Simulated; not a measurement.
**AsPt4: one candidate of a structure search**

Where does this trial cell of AsPt4 go when cell and atoms are let free?

Computed with an electronic-structure code (DFT PBE, scalar-relativistic, plane waves, PAW, unless a step's input says otherwise).

### Step 1. Starting point

It takes space group Pm-3m (No. 221, cubic). The conventional cell has a = 4.421 Å, b = 4.421 Å, c = 4.421 Å, α = 90.00°, β = 90.00°, γ = 90.00°. As (site symmetry m-3m) is surrounded by 6 Pt at 2.21 Å. Pt (site symmetry 4/mmm) has 2 As at 2.21 Å as nearest neighbours. Pt (site symmetry m-3m) is surrounded by 12 Pt at 3.13 Å.

Structure file:

```
CELL_PARAMETERS angstrom
4.42136 0.00000 0.00000
0.00000 4.42136 0.00000
0.00000 0.00000 4.42136
ATOMIC_POSITIONS crystal
As 0.00000 0.00000 0.00000
Pt 0.50000 0.00000 0.00000
Pt 0.00000 0.50000 0.00000
Pt 0.00000 0.00000 0.50000
Pt 0.50000 0.50000 0.50000
```

A structure generator made this guess: species swapped into a database cell of Co4N (Pm-3m, No. 221), with Pt on the Co sites and As on the N sites. The dimensions are guesses.

### Step 2. The guess as it stands, on a coarse mesh

Input file input.yaml:

```yaml
crystal:
  lattice:
    - [4.42135638, 0.0, 0.0]
    - [0.0, 4.42135638, 0.0]
    - [0.0, 0.0, 4.42135638]
  atoms:
    - { symbol: As, position: [0.0, 0.0, 0.0] }
    - { symbol: Pt, position: [0.5, 0.0, 0.0] }
    - { symbol: Pt, position: [0.0, 0.5, 0.0] }
    - { symbol: Pt, position: [0.0, 0.0, 0.5] }
    - { symbol: Pt, position: [0.5, 0.5, 0.5] }
basis:
  ecutwfc: 420
kpoints:
  mp_grid: { grid: [4, 4, 4] }
hamiltonian:
  xc: pbe
scf:
  occupations: { method: gaussian, width: 0.1 }
  lower_state_search: "off"
output:
  forces: true
  stress: true
  eigenvalues: true
```

Command:

```sh
> dft run input.yaml --threads 1 --pin off --max-ram 2560MiB --backend cpu --events-out ev --progress --plain --runs-dir out
```

Standard output (excerpt; [...] marks lines left out):

```text
[...]
SCF converged after 8 iterations
Free energy (F): -54943.798333 eV
[...]
E sigma→0 (E₀):  -54943.782383 eV
Entropy (-TS):   -0.031900 eV (-6.380 meV/atom)
Fermi energy:    18.027528 eV
[...]
--- Forces (eV/Å), atoms counted from 1 ---
  atom   1  As     0.00000000     0.00000000     0.00000000
  atom   2  Pt    -0.00000000    -0.00000000     0.00000000
  atom   3  Pt     0.00000000    -0.00000000     0.00000000
  atom   4  Pt     0.00000000     0.00000000    -0.00000000
  atom   5  Pt     0.00000000    -0.00000000     0.00000000
[...]
--- Stress (GPa, compression-positive) ---
       21.483889      -0.000000       0.000000
        0.000000      21.483889       0.000000
        0.000000       0.000000      21.483889
  P = ⅓ Tr σ = 21.4839 GPa (214.839 kbar)
--- Band table (eV; the first three rows and the last of 10) ---
[...]
```

Wall time 4 s (1 thread of Intel Xeon at 2.70GHz, shared host); peak memory 0.37 GiB.

From the probe: pressure 21.5 GPa, largest force 0.00 eV/Å, gap on this mesh none (metal). A cheap, loose relaxation comes first.

### Step 3. Rough relaxation on the coarse mesh

Changes to input.yaml since step 2:

```diff
@@ -24 +24,6 @@
   eigenvalues: true
+relax:
+  adjacent_minimum: "off"
+  f_tol: 0.04
+  max_steps: 70
+  cell: { stress_tol: 0.4 }
```

Command:

```sh
> dft run input.yaml --threads 1 --pin off --max-ram 2560MiB --backend cpu --events-out ev --progress --plain --runs-dir out
```

Standard output:

```text
Warning: RAYON_NUM_THREADS=1 ignored (pool sized by the plan → 1); use --threads N
Engine: dft, x86_64-unknown-linux-gnu
Pseudopotentials: kind: paw
Pseudopotential: As, paw, valence charge 15, recommended cutoff 420 eV (normal), As.paw
Pseudopotential: Pt, paw, valence charge 18, recommended cutoff 420 eV (normal), Pt.paw
Functional definition: PBE
  parameter kappa = 0.804
  parameter beta = 0.06672455060314922
  exchange = pbe_x(kappa = kappa, mu = beta*pi^2/3)
  correlation = pbe_c(beta = beta)
Crystal: 5 atoms, lattice volume = 86.430 Å³
Basis set: ecut = 420 eV, 1743 PW (Γ), exchange–correlation on 60×60×60 points (8 copies of the dense FFT grid, shifted against one another)
Bands: 53, of which v1, the nominal top of the filled ones, is band 44 counted from 1 (43 counted from 0)
Symmetry: 48 space group operations
Space group: Pm-3m (ITA 221), of the structure as read, at distance tolerance 4.4e-5 Å
k-points: 10 of 64
Non-local potential: As, projectors of the file, l = 0: 2, l = 1: 2, l = 2: 3, l = 3: 1
Non-local potential: Pt, projectors of the file, l = 0: 3, l = 1: 2, l = 2: 2, l = 3: 1
PAW form: soft (Blöchl's): semilocal exchange-correlation on the pseudo side does not see the compensation charge
PAW one-centre angular grid: As, 590 points (default); XC on 64 Gauss nodes
PAW one-centre angular grid: Pt, 590 points (default); XC on 64 Gauss nodes
Initial density: superposition of atomic densities (neutral atoms: chi_scale 0, normalization atom), corrected by the library's trained network
Initial wavefunctions: pseudopotential atomic-orbital guess
Functional: x = pbe(κ = 0.804, μ = 0.2195149727645171), c = pbe(β = 0.06672455060314922)
SCF iter   1: F=—  HF=-54943.804283 eV  |F-HF|=—  |Δ(HF+E_count)|=         —  Δρ=5.51e-3  dr2=3.69e-2  ethr=1.77e-3  ⟨swp⟩=5.6  Hψ=1914  notcnv=0  defer=3
preconditioner: auto → Kerker (q_TF=auto, 2.731 Å⁻¹)  [metal: Δε(μ)=0.103 eV  Ē_g=8.859 eV  σ=0.100 eV  W_gap=0.47  n_scr=26 (ndim 8)  ℏωp=26.8 eV  f_vac=0.000  D(μ)=6.16/eV (n_scr^D=80)]
SCF iter   2: F=—  HF=-54943.801457 eV  |F-HF|=—  |Δ(HF+E_count)|=   2.83e-3  Δρ=3.30e-3  dr2=1.60e-2  ethr=4.24e-5  ⟨swp⟩=1.4  Hψ=623  notcnv=0  defer=9
SCF iter   3: F=—  HF=-54943.798545 eV  |F-HF|=—  |Δ(HF+E_count)|=   2.91e-3  Δρ=7.07e-4  dr2=7.75e-4  ethr=1.84e-5  ⟨swp⟩=2.2  Hψ=622  notcnv=0  defer=9
SCF iter   4: F=—  HF=-54943.798426 eV  |F-HF|=—  |Δ(HF+E_count)|=   1.19e-4  Δρ=1.73e-4  dr2=3.94e-5  ethr=8.91e-7  ⟨swp⟩=2.0  Hψ=729  notcnv=0  defer=9
SCF iter   5: F=—  HF=-54943.798335 eV  |F-HF|=—  |Δ(HF+E_count)|=   9.17e-5  Δρ=8.98e-5  dr2=7.18e-6  ethr=4.53e-8  ⟨swp⟩=2.0  Hψ=777  notcnv=0  defer=9
SCF iter   6: F=—  HF=-54943.798333 eV  |F-HF|=—  |Δ(HF+E_count)|=   1.73e-6  Δρ=4.01e-5  dr2=1.34e-6  ethr=8.25e-9  ⟨swp⟩=2.0  Hψ=704  notcnv=0  defer=9
SCF iter   7: F=—  HF=-54943.798333 eV  |F-HF|=—  |Δ(HF+E_count)|=   3.15e-7  Δρ=1.04e-5  dr2=1.08e-7  ethr=1.55e-9  ⟨swp⟩=2.0  Hψ=622  notcnv=0  defer=9
SCF iter   8: F=-54943.798333 eV  HF=-54943.798333 eV  |F-HF|=2.31e-9  |Δ(HF+E_count)|=   2.71e-8  Δρ=2.62e-6  dr2=7.27e-9  ethr=1.15e-10  ⟨swp⟩=8.5  Hψ=1857  notcnv=0
SCF 1 converged in 8 iterations: F = -54943.798333 eV  dr2 = 7.27e-9
relax step   1: F+E_penalty+E_count = -54943.79833329 eV  Δ(F+E_penalty+E_count) = +0.000e0 eV  max|allowed force component| = 5.941e-28 eV/Å  Δτ_max = 0.0000 Å  P = +21.484 GPa  Ω = 86.430 Å³  (8 SCF iters, dr2 threshold 1.00e-7 eV, accepted)
Crystal: 5 atoms, lattice volume = 99.697 Å³
Basis set: ecut = 420 eV, 1935 PW (Γ), exchange–correlation on 60×60×60 points (8 copies of the dense FFT grid, shifted against one another)
Initial density: handed on by an earlier stage of this run
Initial wavefunctions: those handed on with the density
iter 1 solved again at ethr=2.33e-4 eV; its pass at ethr=3.10e-3 eV (dr2=2.02e-1 eV) is discarded
SCF iter   1: F=—  HF=-54944.499006 eV  |F-HF|=—  |Δ(HF+E_count)|=         —  Δρ=1.17e-2  dr2=2.05e-1  ethr=2.33e-4  ⟨swp⟩=1.7  Hψ=2844  notcnv=0
preconditioner: auto → Kerker (q_TF=auto, 2.667 Å⁻¹)  [metal: Δε(μ)=0.040 eV  Ē_g=7.862 eV  σ=0.100 eV  W_gap=0.22  n_scr=26 (ndim 8)  ℏωp=24.9 eV  f_vac=0.000  D(μ)=8.21/eV (n_scr^D=92)]
SCF iter   2: F=—  HF=-54944.466163 eV  |F-HF|=—  |Δ(HF+E_count)|=   3.28e-2  Δρ=6.78e-3  dr2=6.93e-2  ethr=2.33e-4  ⟨swp⟩=1.7  Hψ=578  notcnv=0
SCF iter   3: F=—  HF=-54944.455481 eV  |F-HF|=—  |Δ(HF+E_count)|=   1.07e-2  Δρ=1.74e-3  dr2=3.87e-3  ethr=7.97e-5  ⟨swp⟩=2.0  Hψ=779  notcnv=0
SCF iter   4: F=—  HF=-54944.453703 eV  |F-HF|=—  |Δ(HF+E_count)|=   1.78e-3  Δρ=8.42e-4  dr2=7.13e-4  ethr=4.45e-6  ⟨swp⟩=2.0  Hψ=793  notcnv=0
SCF iter   5: F=—  HF=-54944.453761 eV  |F-HF|=—  |Δ(HF+E_count)|=   5.78e-5  Δρ=1.92e-4  dr2=3.80e-5  ethr=8.20e-7  ⟨swp⟩=2.8  Hψ=990  notcnv=0
SCF iter   6: F=—  HF=-54944.453868 eV  |F-HF|=—  |Δ(HF+E_count)|=   1.07e-4  Δρ=6.13e-5  dr2=4.21e-6  ethr=4.37e-8  ⟨swp⟩=2.0  Hψ=777  notcnv=0
SCF iter   7: F=—  HF=-54944.453870 eV  |F-HF|=—  |Δ(HF+E_count)|=   1.81e-6  Δρ=1.99e-5  dr2=5.50e-7  ethr=5.75e-10  ⟨swp⟩=6.9  Hψ=2361  notcnv=0
SCF iter   8: F=-54944.453870 eV  HF=-54944.453870 eV  |F-HF|=3.49e-8  |Δ(HF+E_count)|=   1.65e-7  Δρ=6.24e-6  dr2=6.28e-8  ethr=5.75e-10  ⟨swp⟩=4.4  Hψ=1825  notcnv=0
SCF 2 converged in 8 iterations: F = -54944.453870 eV  dr2 = 6.28e-8
relax step   2: F+E_penalty+E_count = -54944.45387003 eV  Δ(F+E_penalty+E_count) = -6.555e-1 eV  max|allowed force component| = 1.287e-29 eV/Å  Δτ_max = 0.0000 Å  P = -2.573 GPa  Ω = 99.697 Å³  energy of the carried Pulay correction = -4.939e-3 eV  (8 SCF iters, dr2 threshold 5.00e-7 eV, accepted)
Crystal: 5 atoms, lattice volume = 98.088 Å³
iter 1 solved again at ethr=2.60e-6 eV; its pass at ethr=3.10e-3 eV (dr2=2.26e-3 eV) is discarded
SCF iter   1: F=—  HF=-54944.470700 eV  |F-HF|=—  |Δ(HF+E_count)|=         —  Δρ=1.20e-3  dr2=2.07e-3  ethr=2.60e-6  ⟨swp⟩=2.0  Hψ=2273  notcnv=0
preconditioner: auto → Kerker (q_TF=auto, 2.674 Å⁻¹)  [metal: Δε(μ)=0.048 eV  Ē_g=7.926 eV  σ=0.100 eV  W_gap=0.27  n_scr=26 (ndim 8)  ℏωp=25.2 eV  f_vac=0.000  D(μ)=6.58/eV (n_scr^D=80)]
SCF iter   2: F=—  HF=-54944.470347 eV  |F-HF|=—  |Δ(HF+E_count)|=   3.53e-4  Δρ=6.76e-4  dr2=6.73e-4  ethr=2.38e-6  ⟨swp⟩=1.0  Hψ=530  notcnv=0
SCF iter   3: F=—  HF=-54944.470221 eV  |F-HF|=—  |Δ(HF+E_count)|=   1.26e-4  Δρ=1.68e-4  dr2=4.17e-5  ethr=7.74e-7  ⟨swp⟩=2.0  Hψ=725  notcnv=0
SCF iter   4: F=—  HF=-54944.470249 eV  |F-HF|=—  |Δ(HF+E_count)|=   2.80e-5  Δρ=8.07e-5  dr2=6.28e-6  ethr=4.80e-8  ⟨swp⟩=2.0  Hψ=735  notcnv=0
iter 5 did not close the SCF: its close was put off for the readings that it lacked (scf_convergence_deferred on its scf_iter line)
SCF iter   5: F=-54944.470249 eV  HF=-54944.470249 eV  |F-HF|=1.08e-7  |Δ(HF+E_count)|=   1.02e-7  Δρ=1.57e-5  dr2=2.82e-7  ethr=7.22e-9  ⟨swp⟩=2.6  Hψ=962  notcnv=0
SCF iter   6: F=-54944.470249 eV  HF=-54944.470249 eV  |F-HF|=1.00e-8  |Δ(HF+E_count)|=   3.31e-8  Δρ=4.90e-6  dr2=2.24e-8  ethr=3.24e-10  ⟨swp⟩=2.9  Hψ=1936  notcnv=0
SCF 3 converged in 6 iterations: F = -54944.470249 eV  dr2 = 2.24e-8
relax step   3: F+E_penalty+E_count = -54944.47024867 eV  Δ(F+E_penalty+E_count) = -1.638e-2 eV  max|allowed force component| = 3.683e-29 eV/Å  Δτ_max = 0.0000 Å  P = -0.543 GPa  Ω = 98.088 Å³  energy of the carried Pulay correction = -4.377e-3 eV  (6 SCF iters, dr2 threshold 5.00e-7 eV, accepted)
Crystal: 5 atoms, lattice volume = 97.666 Å³
iter 1 solved again at ethr=9.55e-8 eV; its pass at ethr=3.10e-3 eV (dr2=8.31e-5 eV) is discarded
SCF iter   1: F=—  HF=-54944.471083 eV  |F-HF|=—  |Δ(HF+E_count)|=         —  Δρ=3.14e-4  dr2=1.43e-4  ethr=9.55e-8  ⟨swp⟩=2.9  Hψ=2320  notcnv=0
preconditioner: auto → Kerker (q_TF=auto, 2.676 Å⁻¹)  [metal: Δε(μ)=0.050 eV  Ē_g=7.961 eV  σ=0.100 eV  W_gap=0.27  n_scr=26 (ndim 8)  ℏωp=25.2 eV  f_vac=0.000  D(μ)=6.67/eV (n_scr^D=80)]
SCF iter   2: F=—  HF=-54944.471095 eV  |F-HF|=—  |Δ(HF+E_count)|=   1.13e-5  Δρ=1.76e-4  dr2=4.55e-5  ethr=9.55e-8  ⟨swp⟩=2.2  Hψ=656  notcnv=0
SCF iter   3: F=—  HF=-54944.471086 eV  |F-HF|=—  |Δ(HF+E_count)|=   8.49e-6  Δρ=4.36e-5  dr2=2.98e-6  ethr=5.23e-8  ⟨swp⟩=2.3  Hψ=732  notcnv=0
iter 4 did not close the SCF: its close was put off for the readings that it lacked (scf_convergence_deferred on its scf_iter line)
SCF iter   4: F=-54944.471085 eV  HF=-54944.471085 eV  |F-HF|=1.44e-7  |Δ(HF+E_count)|=   9.24e-7  Δρ=1.74e-5  dr2=3.12e-7  ethr=3.42e-9  ⟨swp⟩=2.0  Hψ=765  notcnv=0
iter 5 did not close the SCF: its close was put off for the readings that it lacked (scf_convergence_deferred on its scf_iter line)
SCF iter   5: F=-54944.471085 eV  HF=-54944.471085 eV  |F-HF|=4.18e-9  |Δ(HF+E_count)|=   1.08e-8  Δρ=4.20e-6  dr2=1.74e-8  ethr=3.59e-10  ⟨swp⟩=2.2  Hψ=801  notcnv=0
SCF iter   6: F=-54944.471085 eV  HF=-54944.471085 eV  |F-HF|=3.64e-11  |Δ(HF+E_count)|=   4.61e-9  Δρ=9.28e-7  dr2=8.96e-10  ethr=2.00e-11  ⟨swp⟩=2.0  Hψ=1641  notcnv=0
SCF 4 converged in 6 iterations: F = -54944.471085 eV  dr2 = 8.96e-10
relax step   4: F+E_penalty+E_count = -54944.47108516 eV  Δ(F+E_penalty+E_count) = -8.365e-4 eV  max|allowed force component| = 1.428e-29 eV/Å  Δτ_max = 0.0000 Å  P = +0.023 GPa  Ω = 97.666 Å³  energy of the carried Pulay correction = -4.229e-3 eV  (6 SCF iters, dr2 threshold 5.00e-7 eV, accepted)
Basis set: ecut = 420 eV, 1935 PW (Γ), exchange–correlation on 64×64×64 points (8 copies of the dense FFT grid, shifted against one another)
Initial wavefunctions: pseudopotential atomic-orbital guess (no wavefunctions were taken with the density)
iter 1 solved again at ethr=2.48e-7 eV; its pass at ethr=3.10e-3 eV (dr2=2.16e-4 eV) is discarded
SCF iter   1: F=—  HF=-54944.474516 eV  |F-HF|=—  |Δ(HF+E_count)|=         —  Δρ=3.04e-4  dr2=7.52e-6  ethr=2.48e-7  ⟨swp⟩=3.0  Hψ=3035  notcnv=0
preconditioner: auto → Kerker (q_TF=auto, 2.676 Å⁻¹)  [metal: Δε(μ)=0.050 eV  Ē_g=7.962 eV  σ=0.100 eV  W_gap=0.27  n_scr=26 (ndim 8)  ℏωp=25.2 eV  f_vac=0.000  D(μ)=6.70/eV (n_scr^D=80)]
SCF iter   2: F=—  HF=-54944.474714 eV  |F-HF|=—  |Δ(HF+E_count)|=   1.99e-4  Δρ=1.57e-4  dr2=2.20e-6  ethr=8.64e-9  ⟨swp⟩=2.2  Hψ=808  notcnv=0
SCF iter   3: F=—  HF=-54944.474794 eV  |F-HF|=—  |Δ(HF+E_count)|=   8.02e-5  Δρ=2.30e-5  dr2=7.15e-8  ethr=2.53e-9  ⟨swp⟩=2.1  Hψ=839  notcnv=0
SCF iter   4: F=—  HF=-54944.474796 eV  |F-HF|=—  |Δ(HF+E_count)|=   1.37e-6  Δρ=4.43e-6  dr2=1.36e-8  ethr=8.22e-11  ⟨swp⟩=2.0  Hψ=913  notcnv=0
iter 5 did not close the SCF: its close was put off for the readings that it lacked (scf_convergence_deferred on its scf_iter line)
SCF iter   5: F=-54944.474796 eV  HF=-54944.474796 eV  |F-HF|=4.95e-10  |Δ(HF+E_count)|=   8.64e-9  Δρ=9.66e-7  dr2=1.26e-9  ethr=1.56e-11  ⟨swp⟩=2.0  Hψ=684  notcnv=0
SCF iter   6: F=-54944.474796 eV  HF=-54944.474796 eV  |F-HF|=5.82e-11  |Δ(HF+E_count)|=  2.40e-10  Δρ=1.33e-7  dr2=4.78e-11  ethr=1.45e-12  ⟨swp⟩=2.4  Hψ=1735  notcnv=0
SCF 5 converged in 6 iterations: F = -54944.474796 eV  dr2 = 4.78e-11
relax step   5: F+E_penalty+E_count = -54944.47479583 eV  Δ(F+E_penalty+E_count) = -3.711e-3 eV  max|allowed force component| = 1.228e-29 eV/Å  Δτ_max = 0.0000 Å  P = +0.030 GPa  Ω = 97.666 Å³  stress off target by 3.04e-2 GPa  SCF on the basis re-selected at this cell (its energy is not comparable with the rows above)  (6 SCF iters)
basis re-selected at this cell: Δ(F+E_penalty+E_count) = -3.711e-3 eV, ΔP = +0.007 GPa vs the last step (what re-selecting the basis moved, of the pressure what is left beyond the Pulay correction that the steps carried, after the strain that the cell walked since its last selection, with what the two solves' SCF thresholds leave and, on support functions, any second-order correction that the steps lacked; it is no measure of the basis error at this ecutwfc). The dense FFT grid was sized anew with the basis: this SCF ran on 32×32×32 points, the steps before it on 30×30×30, so part of this shift can come from that change (see relax.cell in the input reference). This SCF's stress stands 3.04e-2 GPa from its target on what of the cell is left free (relax.cell.stress_tol is 4.00e-1 GPa) and its largest allowed force component is 1.23e-29 eV/Å (relax.f_tol is 4.00e-2 eV/Å): within both
SCF converged after 6 iterations
Free energy (F): -54944.474796 eV
Harris-Foulkes:  -54944.474796 eV  (|F-HF|=5.82e-11)
Internal energy: -54944.441311 eV  (E = F + TS)
E sigma→0 (E₀):  -54944.458053 eV
Entropy (-TS):   -0.033485 eV (-6.697 meV/atom)
Fermi energy:    15.210912 eV
--- Per-component energies (eV) ---
  E_band       = -1192.287454
  E_kinetic    = 2654.997950
  E_local      = -9731.642654  (includes V_loc(G=0)·N_el)
  E_nonlocal   = 138.600430
  E_hartree    = 3978.214331
  E_xc         = -1120.823582
  E_vxc        = -1282.936581  (∫ρ·V_xc dr)
  E_paw        = -39655.936357  (= ΣΔE_a)
  E_vpaw       = -927.735810  (= ΣTr[D̂ρ^β])
  E_aug_tail   = 0.000794  (compensation charges beyond the density's cutoff)
  E_ewald      = -11207.852223
  E_smearing   = -0.033485  (= −TS)
  E_closure    = 0.000000  (closes the sum)
  Σ components = -54944.474796   (vs F -54944.474796, Δ=0.00e0)
--- Forces (eV/Å), atoms counted from 1 ---
  atom   1  As     0.00000000     0.00000000    -0.00000000
  atom   2  Pt    -0.00000000    -0.00000000     0.00000000
  atom   3  Pt     0.00000000    -0.00000000    -0.00000000
  atom   4  Pt     0.00000000     0.00000000     0.00000000
  atom   5  Pt    -0.00000000    -0.00000000    -0.00000000
  max |Σ_I F_I| component: 2.27e-29 eV/Å
--- Stress (GPa, compression-positive) ---
        0.030364      -0.000000       0.000000
       -0.000000       0.030364      -0.000000
        0.000000      -0.000000       0.030364
  P = ⅓ Tr σ = 0.0304 GPa (0.304 kbar)
--- Band table (eV; the first three rows and the last of 10) ---
  k-point 0: bands = ["-82.4264", "-82.4232", "-82.4232", "-81.4671", "-37.1558", "-37.1558", "-37.1558", "-36.4855", "-36.4855", "-36.4855", "-36.4795", "-36.4795", "-36.4795", "-35.7050", "-35.7050", "-35.7050", "-21.0113", "-21.0113", "-20.9455", "-20.9455", "-20.9455", "1.0891", "9.7640", "10.9311", "10.9311", "10.9311", "11.6308", "11.6308", "12.2506", "12.2506", "12.2506", "12.4836", "12.4836", "12.9609", "12.9609", "12.9609", "14.3272", "14.3272", "14.3272", "14.7660", "14.8075", "14.8075", "15.3330", "15.3330", "15.3330", "18.3987", "18.5753", "18.5753", "20.2120", "20.2120", "20.2120", "22.8125", "23.9720"]
  k-point 1: bands = ["-82.4260", "-82.4236", "-82.4232", "-81.4671", "-37.1587", "-37.1556", "-37.1556", "-36.4859", "-36.4848", "-36.4848", "-36.4805", "-36.4805", "-36.4796", "-35.7055", "-35.7052", "-35.7052", "-21.0113", "-21.0004", "-20.9455", "-20.9448", "-20.9448", "1.4028", "9.3833", "10.3457", "10.7620", "10.7620", "11.0430", "11.7808", "11.9755", "12.0833", "12.0833", "12.5091", "12.7915", "13.1868", "13.1868", "13.5518", "14.3276", "14.4644", "14.6503", "14.6503", "14.7123", "14.7739", "15.0860", "15.0860", "15.3332", "18.1324", "18.1487", "18.3036", "20.7246", "20.7246", "21.4734", "23.7034", "23.9089"]
  k-point 2: bands = ["-82.4253", "-82.4242", "-82.4232", "-81.4671", "-37.1614", "-37.1553", "-37.1553", "-36.4862", "-36.4832", "-36.4832", "-36.4822", "-36.4822", "-36.4797", "-35.7059", "-35.7053", "-35.7053", "-21.0113", "-20.9895", "-20.9455", "-20.9440", "-20.9440", "1.7864", "8.0422", "10.5992", "10.5992", "11.1586", "11.1791", "11.5557", "12.0025", "12.0025", "12.5016", "12.5316", "12.5989", "13.2562", "13.5886", "13.5886", "13.9562", "14.0797", "14.0797", "14.3281", "14.3369", "14.7412", "15.3334", "15.5641", "15.5641", "17.7554", "17.9367", "18.1157", "20.9896", "20.9896", "23.5246", "24.3054", "24.3054"]
  k-point 9: bands = ["-82.4242", "-82.4242", "-82.4242", "-81.4671", "-37.2120", "-37.1360", "-37.1360", "-36.5048", "-36.5048", "-36.5048", "-36.4622", "-36.4622", "-36.4622", "-35.7049", "-35.7049", "-35.7049", "-20.9784", "-20.9784", "-20.9425", "-20.9425", "-20.9425", "3.5884", "7.4720", "7.4720", "7.4720", "11.2062", "11.8757", "11.8757", "11.8757", "12.5706", "12.5706", "12.5706", "13.3795", "13.3795", "14.4040", "14.4040", "14.4040", "14.4504", "14.4504", "14.4504", "15.1084", "15.1084", "15.5865", "15.5865", "15.5865", "16.8724", "16.8724", "16.8724", "18.1200", "24.2644", "25.8321", "25.8321", "26.0971"]
--- Relaxed structure (4 steps of the walk, 4 accepted, 1 SCFs on fresh bases) ---
  F+E_penalty+E_count = -54944.47479583 eV   max|allowed force component| = 1.228e-29 eV/Å   (the final SCF, on the basis selected at the relaxed cell)
  cell:  # Å, volume = 97.6659 Å³
    - [4.60519076967693, -2.246918268451775e-34, -8.9876730738071e-34]
    - [-2.8888949165808538e-34, 4.60519076967693, 0.0]
    - [-1.2839532962581571e-33, 0.0, 4.60519076967693]
  atoms:
    - { symbol: As, position: [-9.525056226584275e-34, -5.343324224668459e-34, -1.2777514450295223e-34] }
    - { symbol: Pt, position: [0.5, 3.949413557364815e-34, -2.613582501196207e-35] }
    - { symbol: Pt, position: [6.7372348919736e-34, 0.5, -2.613582501196372e-35] }
    - { symbol: Pt, position: [1.0222011560236086e-33, 4.646368891015612e-35, 0.5] }
    - { symbol: Pt, position: [0.5, 0.5, 0.5] }
```

It took 23 s on 1 thread of Intel Xeon at 2.70GHz, shared host; peak memory 0.41 GiB.

The steps of the relaxation:

```
step  energy from step 1 (eV/cell)  largest force component (eV/Å)  pressure (GPa)  volume (Å³)
   1                        0.0000                          0.0000           21.48        86.43
   2                       -0.6555                          0.0000           -2.57        99.70
   3                       -0.6719                          0.0000           -0.54        98.09
   4                       -0.6728                          0.0000            0.02        97.67
   5                       -0.6765                          0.0000            0.03        97.67
```

Step 1 is the start. Step 5 repeats the geometry before it on a plane-wave basis chosen anew for that cell, so its energy need not be comparable with the rows above.

|  | before | after | change |
| --- | --- | --- | --- |
| a (Å) | 4.421 | 4.605 | +4.2 % |
| b (Å) | 4.421 | 4.605 | +4.2 % |
| c (Å) | 4.421 | 4.605 | +4.2 % |
| volume (Å³/atom) | 17.29 | 19.53 | +13.0 % |
| shortest distance (Å) | 2.211 | 2.303 | +4.2 % |
| space group (0.01 Å) | Pm-3m | Pm-3m | same |

Forces and stress were held to the start's 48 operations: a distortion of lower symmetry was not tested.

(Part 1 of 2 ends here.)
